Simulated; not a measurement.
# C4H7F3: single points with varied inputs

How do the results and run time of C4H7F3 respond when the settings are drawn wide?

Computed with an electronic-structure code, Gaussian basis. Level: the settings change from run to run.

## Step 1: The molecule

The geometry comes from an earlier relaxation with PBE0-D4 in a triple-zeta def2 set; it is a stationary point, not always the lowest conformer.

14 atoms, charge 0, spin multiplicity 1.

Atoms are counted from 1 here; the program's logs count them from 0.

Bond lengths: C1–C2 1.503 Å, C1–H8 1.091 Å, C1–H9 1.091 Å, C1–H10 1.093 Å, C2–F3 1.391 Å, C2–C4 1.521 Å, C2–H11 1.094 Å, C4–F5 1.383 Å, C4–C6 1.504 Å, C4–H12 1.098 Å, C6–F7 1.378 Å, C6–H13 1.093 Å, C6–H14 1.093 Å. Angles: C2–C1–H8 110.0°, C2–C1–H9 110.0°, C2–C1–H10 110.6°, H8–C1–H9 108.7°, H8–C1–H10 108.7°, H9–C1–H10 108.7°, C1–C2–F3 109.4°, C1–C2–C4 113.3°, C1–C2–H11 111.3°, F3–C2–C4 106.2°, F3–C2–H11 107.2°, C4–C2–H11 109.2°, C2–C4–F5 108.1°, C2–C4–C6 113.6°, C2–C4–H12 109.2°, F5–C4–C6 109.5°, F5–C4–H12 108.0°, C6–C4–H12 108.3° and more.

## Step 2: SVWN5/pcseg-2

Set apart from the defaults: charge +1, multiplicity 2, atoms shaken by 0.15 Å, a grid of angular degree 23, high accuracy.

Contents of in.yaml:

```yaml
crystal:
  periodic: [false, false, false]
  atoms:
    - {symbol: C, position_ang: [-1.948241, 0.406649, 0.013824]}
    - {symbol: C, position_ang: [-0.601355, 0.310146, 0.579332]}
    - {symbol: F, position_ang: [-0.554414, -0.160359, 1.479337]}
    - {symbol: C, position_ang: [0.548800, -0.202338, -0.274907]}
    - {symbol: F, position_ang: [0.585235, 0.576429, -1.722305]}
    - {symbol: C, position_ang: [1.792559, -0.414509, 0.329559]}
    - {symbol: F, position_ang: [2.394420, 0.768308, 0.714356]}
    - {symbol: H, position_ang: [-1.495368, 1.083104, -1.251835]}
    - {symbol: H, position_ang: [-2.407132, 1.052384, 0.339123]}
    - {symbol: H, position_ang: [-2.196083, -0.558094, -0.556979]}
    - {symbol: H, position_ang: [0.050779, 1.400666, 0.791250]}
    - {symbol: H, position_ang: [0.091862, -1.589720, -0.585953]}
    - {symbol: H, position_ang: [2.680812, -1.149884, -0.651223]}
    - {symbol: H, position_ang: [1.542848, -0.976232, 1.074107]}
basis:
  gaussian: {orbitals: pcseg-2, final_grid: {core_spheres: 8, valence_spheres: 7, degree: 23}}
total_charge: 1
magnetization: {spin_polarized: true, initial_magnetization: 1}
hamiltonian: {xc: {name: SVWN5}}
accuracy: high
output: {forces: true}
```

On the command line:

```console
dft run in.yaml --threads 4 --pin off --events-out ev --progress --plain --max-ram 11315MiB
```

Log (excerpt; [...] marks lines left out):

```text
Functional definition: SVWN5
  name "SVWN5"
  cite "Dirac, Proc. Camb. Phil. Soc. 26, 376 (1930) doi:10.1017/S0305004100016108"
  cite "Slater, Phys. Rev. 81, 385 (1951) doi:10.1103/PhysRev.81.385"
  cite "Vosko, Wilk & Nusair, Can. J. Phys. 58, 1200 (1980) doi:10.1139/p80-159"
[...]
5821 factors; integrals over basis functions are off by at most 2.0e-8 eV
[...]
mean field -12304.41042546 eV, -452.1787429068 hartree, gradient 7.3e-8 eV, S^2 0.752145; 6 other end points of the search recorded, 0 dependent functions left out
[...]
reference -12304.41043070 eV, -452.1787430992 hartree; 29, 28 occupied and 279, 280 virtual orbitals, 5821 factors
Total energy: -12304.41043070 eV, -452.1787430992 hartree
Atom 0 at    -1.948241     0.406649     0.013824 Å, force    11.155429    -9.447997   -12.562652 eV/Å
Atom 1 at    -0.601355     0.310146     0.579332 Å, force    -1.552344    16.303477   -29.828355 eV/Å
Atom 2 at    -0.554414    -0.160359     1.479337 Å, force     1.318652   -17.568561    34.523062 eV/Å
Atom 3 at     0.548800    -0.202338    -0.274907 Å, force    -1.124764    -1.216847    -7.952944 eV/Å
Atom 4 at     0.585235     0.576429    -1.722305 Å, force    -0.262854    -2.308876     4.548445 eV/Å
Atom 5 at     1.792559    -0.414509     0.329559 Å, force     4.965182     3.178355    -6.539858 eV/Å
Atom 6 at     2.394420     0.768308     0.714356 Å, force    -0.477322    -1.196803    -0.297794 eV/Å
Atom 7 at    -1.495368     1.083104    -1.251835 Å, force    -1.308400    -1.620891     3.098827 eV/Å
Atom 8 at    -2.407132     1.052384     0.339123 Å, force    -9.938068    11.369485     6.542232 eV/Å
Atom 9 at    -2.196083    -0.558094    -0.556979 Å, force    -0.491243     1.205810     1.148353 eV/Å
Atom 10 at     0.050779     1.400666     0.791250 Å, force    -0.523619     0.005414    -1.338678 eV/Å
Atom 11 at     0.091862    -1.589720    -0.585953 Å, force     1.009005     3.501647     0.493857 eV/Å
Atom 12 at     2.680812    -1.149884    -0.651223 Å, force    -2.366631     1.920544     2.725529 eV/Å
Atom 13 at     1.542848    -0.976232     1.074107 Å, force    -0.403024    -4.124755     5.439977 eV/Å
Dipole moment:    -0.417649    -0.612978     0.275009 e Å
```

Run time: 28 s. Hardware: 4 threads of Arm Neoverse V2, shared host; peak memory 3.2 GiB.

Largest force 38.759 eV/Å, ⟨S²⟩ 0.752.

## Step 3: B3LYP/cc-pVTZ-DK

This run has charge -1, multiplicity 2, density fitting with def2-universal-jkfit.

Contents of in.yaml:

```yaml
crystal:
  periodic: [false, false, false]
  atoms:
    - {symbol: C, position_ang: [-1.841994, 0.558972, -0.255470]}
    - {symbol: C, position_ang: [-0.518932, 0.353109, 0.428167]}
    - {symbol: F, position_ang: [-0.702121, -0.428788, 1.564414]}
    - {symbol: C, position_ang: [0.494868, -0.383896, -0.433817]}
    - {symbol: F, position_ang: [0.672068, 0.336684, -1.601007]}
    - {symbol: C, position_ang: [1.824712, -0.585079, 0.239588]}
    - {symbol: F, position_ang: [2.333483, 0.614457, 0.688914]}
    - {symbol: H, position_ang: [-1.709084, 1.170432, -1.148853]}
    - {symbol: H, position_ang: [-2.534543, 1.068111, 0.416056]}
    - {symbol: H, position_ang: [-2.277192, -0.399575, -0.547735]}
    - {symbol: H, position_ang: [-0.088256, 1.303748, 0.755614]}
    - {symbol: H, position_ang: [0.092160, -1.369473, -0.701378]}
    - {symbol: H, position_ang: [2.537555, -1.013041, -0.470589]}
    - {symbol: H, position_ang: [1.704373, -1.254860, 1.094999]}
basis:
  gaussian: {orbitals: cc-pVTZ-DK, fitting: {mean_field: def2-universal-jkfit}}
total_charge: -1
magnetization: {spin_polarized: true, initial_magnetization: 1}
hamiltonian: {xc: {name: B3LYP}}
output: {forces: true}
```

Same command.

Log (excerpt; [...] marks lines left out):

```text
Functional definition: B3LYP
  name "B3LYP"
  cite "Stephens, Devlin, Chabalowski & Frisch, J. Phys. Chem. 98, 11623 (1994) doi:10.1021/j100096a001"
  cite "Becke, Phys. Rev. A 38, 3098 (1988) doi:10.1103/PhysRevA.38.3098"
  cite "Lee, Yang & Parr, Phys. Rev. B 37, 785 (1988) doi:10.1103/PhysRevB.37.785"
  cite "Vosko, Wilk & Nusair, Can. J. Phys. 58, 1200 (1980) doi:10.1139/p80-159"
[...]
657 factors; integrals over basis functions are off by at most 9.2e-1 eV
[...]
mean field -12423.91260353 eV, -456.5703669494 hartree, gradient 2.1e-5 eV, S^2 0.750477; 4 other end points of the search recorded, 0 dependent functions left out
[...]
reference -12423.91290717 eV, -456.5703781077 hartree; 30, 29 occupied and 278, 279 virtual orbitals, 657 factors
Total energy: -12423.91290717 eV, -456.5703781077 hartree
Relativity: scalar
[...]
Atom 4 at     0.672068     0.336684    -1.601007 Å, force     0.031638     0.343783    -0.770802 eV/Å
Atom 5 at     1.824712    -0.585079     0.239588 Å, force    -0.915214    -0.242196    -0.718959 eV/Å
Atom 6 at     2.333483     0.614457     0.688914 Å, force     0.685577     0.786658     0.469197 eV/Å
Atom 7 at    -1.709084     1.170432    -1.148853 Å, force    -0.005146     0.138755    -0.203574 eV/Å
Atom 8 at    -2.534543     1.068111     0.416056 Å, force    -0.235472     0.178511     0.170509 eV/Å
Atom 9 at    -2.277192    -0.399575    -0.547735 Å, force    -0.072726    -0.218879    -0.113978 eV/Å
Atom 10 at    -0.088256     1.303748     0.755614 Å, force    -0.093907    -0.147164     0.011674 eV/Å
Atom 11 at     0.092160    -1.369473    -0.701378 Å, force    -0.156716    -0.354421    -0.248284 eV/Å
Atom 12 at     2.537555    -1.013041    -0.470589 Å, force     0.143943    -0.157510    -0.099977 eV/Å
Atom 13 at     1.704373    -1.254860     1.094999 Å, force     0.028316    -0.247572     0.274440 eV/Å
Dipole moment:     0.294764     0.371327     0.226980 e Å
```

Run time: 17 s. Hardware: 4 threads of Arm Neoverse V2, shared host; peak memory 0.83 GiB.

Largest force 1.189 eV/Å, ⟨S²⟩ 0.750.

## Step 4: r2SCAN50/cc-pVTZ-DK

Set apart from the defaults: a point charge of 1.00 e beside it, high accuracy.

in.yaml, as its differences from that of step 3:

```diff
@@ -18,6 +18,5 @@
 basis:
-  gaussian: {orbitals: cc-pVTZ-DK, fitting: {mean_field: def2-universal-jkfit}}
-total_charge: -1
-magnetization: {spin_polarized: true, initial_magnetization: 1}
-hamiltonian: {xc: {name: B3LYP}}
+  gaussian: {orbitals: cc-pVTZ-DK, point_charges: [{charge: 1.00, position_ang: [5.210, -0.666, 0.888]}]}
+hamiltonian: {xc: {name: r2SCAN50}}
+accuracy: high
 output: {forces: true}
```

The command is unchanged.

Log (excerpt; [...] marks lines left out):

```text
Functional definition: r2SCAN50
  name "r2SCAN50"
  cite "Bursch, Neugebauer, Ehlert & Grimme, J. Chem. Phys. 156, 134105 (2022) doi:10.1063/5.0086040"
  cite "Furness, Kaplan, Ning, Perdew & Sun, J. Phys. Chem. Lett. 11, 8208 (2020) doi:10.1021/acs.jpclett.0c02405"
  cite "Furness, Kaplan, Ning, Perdew & Sun, J. Phys. Chem. Lett. 11, 9248 (2020) doi:10.1021/acs.jpclett.0c03077"
  parent r2scan
[...]
5641 factors; integrals over basis functions are off by at most 1.6e-8 eV
[...]
mean field -12417.67732592 eV, -456.3412247234 hartree, gradient 3.1e-8 eV, S^2 0.000000; 0 other end points of the search recorded, 0 dependent functions left out
[...]
reference -12417.67732644 eV, -456.3412247428 hartree; 29, 29 occupied and 279, 279 virtual orbitals, 5641 factors
Total energy: -12417.67732644 eV, -456.3412247428 hartree
Relativity: scalar
[...]
Atom 4 at     0.672068     0.336684    -1.601007 Å, force     0.061088    -0.473295     0.871146 eV/Å
Atom 5 at     1.824712    -0.585079     0.239588 Å, force    -0.265450    -0.000742     0.095951 eV/Å
Atom 6 at     2.333483     0.614457     0.688914 Å, force     0.264840    -0.435659    -0.084047 eV/Å
Atom 7 at    -1.709084     1.170432    -1.148853 Å, force    -0.037617    -0.189103     0.283019 eV/Å
Atom 8 at    -2.534543     1.068111     0.416056 Å, force     0.268873    -0.179616    -0.196536 eV/Å
Atom 9 at    -2.277192    -0.399575    -0.547735 Å, force     0.147548     0.301382     0.109581 eV/Å
Atom 10 at    -0.088256     1.303748     0.755614 Å, force    -0.163013    -0.319749    -0.099982 eV/Å
Atom 11 at     0.092160    -1.369473    -0.701378 Å, force     0.168378     0.350054     0.100403 eV/Å
Atom 12 at     2.537555    -1.013041    -0.470589 Å, force    -0.209394     0.145937     0.028306 eV/Å
Atom 13 at     1.704373    -1.254860     1.094999 Å, force    -0.056162     0.269951    -0.225292 eV/Å
Dipole moment:    -0.514842    -0.220701    -0.181274 e Å
```

Wall time 41 s (4 threads of Arm Neoverse V2, shared host); peak memory 3.3 GiB.

Largest force 0.993 eV/Å, dipole 2.83 D.

## Step 5: PBE/STO-3G

This run has atoms shaken by 0.03 Å, D3(BJ) with three-body dispersion, high accuracy, the search for lower states set to light.

Contents of in.yaml:

```yaml
crystal:
  periodic: [false, false, false]
  atoms:
    - {symbol: C, position_ang: [-1.793518, 0.608838, -0.216267]}
    - {symbol: C, position_ang: [-0.519979, 0.380949, 0.396876]}
    - {symbol: F, position_ang: [-0.782810, -0.372210, 1.536039]}
    - {symbol: C, position_ang: [0.468761, -0.401956, -0.471306]}
    - {symbol: F, position_ang: [0.648872, 0.343583, -1.651064]}
    - {symbol: C, position_ang: [1.820891, -0.581583, 0.253822]}
    - {symbol: F, position_ang: [2.302566, 0.612953, 0.693335]}
    - {symbol: H, position_ang: [-1.641830, 1.135925, -1.157595]}
    - {symbol: H, position_ang: [-2.552314, 1.107138, 0.409664]}
    - {symbol: H, position_ang: [-2.255785, -0.347686, -0.501607]}
    - {symbol: H, position_ang: [-0.081097, 1.337462, 0.735000]}
    - {symbol: H, position_ang: [0.077367, -1.389629, -0.724409]}
    - {symbol: H, position_ang: [2.599188, -1.036078, -0.449787]}
    - {symbol: H, position_ang: [1.679618, -1.147876, 1.121510]}
basis:
  gaussian: {orbitals: STO-3G}
hamiltonian: {xc: {name: PBE}, dispersion: d3bjatm}
accuracy: high
scf: {lower_state_search: light}
output: {forces: true}
```

Launched as before.

Log (excerpt; [...] marks lines left out):

```text
Functional definition: PBE
  name "PBE"
  cite "Perdew, Burke & Ernzerhof, Phys. Rev. Lett. 77, 3865 (1996) doi:10.1103/PhysRevLett.77.3865"
  parent pbe
[...]
965 factors; integrals over basis functions are off by at most 1.6e-8 eV
[...]
mean field -12227.85969966 eV, -449.3655556214 hartree, gradient 8.4e-8 eV, S^2 0.000000; 0 other end points of the search recorded, 0 dependent functions left out
[...]
reference -12227.85970213 eV, -449.3655557122 hartree; 29, 29 occupied and 13, 13 virtual orbitals, 965 factors
Total energy: -12228.12562939 eV, -449.3753283589 hartree
Atom 0 at    -1.793518     0.608838    -0.216267 Å, force    -4.311321     0.285948    -3.060464 eV/Å
Atom 1 at    -0.519979     0.380949     0.396876 Å, force     1.874577    -0.215112     3.425441 eV/Å
Atom 2 at    -0.782810    -0.372210     1.536039 Å, force     0.026729    -1.380668     2.210362 eV/Å
[...]
Atom 4 at     0.648872     0.343583    -1.651064 Å, force     0.310390     0.283567    -0.950374 eV/Å
Atom 5 at     1.820891    -0.581583     0.253822 Å, force     1.573468     0.266834    -2.303115 eV/Å
Atom 6 at     2.302566     0.612953     0.693335 Å, force     1.105342     3.045200     0.676610 eV/Å
Atom 7 at    -1.641830     1.135925    -1.157595 Å, force    -0.259573     0.713205    -0.559967 eV/Å
Atom 8 at    -2.552314     1.107138     0.409664 Å, force     0.350114     0.437766     0.150065 eV/Å
Atom 9 at    -2.255785    -0.347686    -0.501607 Å, force    -0.047696    -0.382846    -0.045628 eV/Å
Atom 10 at    -0.081097     1.337462     0.735000 Å, force     0.789623     0.793272    -0.223087 eV/Å
Atom 11 at     0.077367    -1.389629    -0.724409 Å, force    -0.691123    -1.252023    -0.058306 eV/Å
Atom 12 at     2.599188    -1.036078    -0.449787 Å, force    -0.689296    -0.378149     0.295737 eV/Å
Atom 13 at     1.679618    -1.147876     1.121510 Å, force    -0.606411    -2.890708     2.415033 eV/Å
Dipole moment:    -0.069719    -0.126749    -0.060429 e Å
```

Wall time 1.8 s (4 threads of Arm Neoverse V2, shared host).

Largest force 5.295 eV/Å, dipole 0.75 D.

(Part 1 of 2 ends here.)
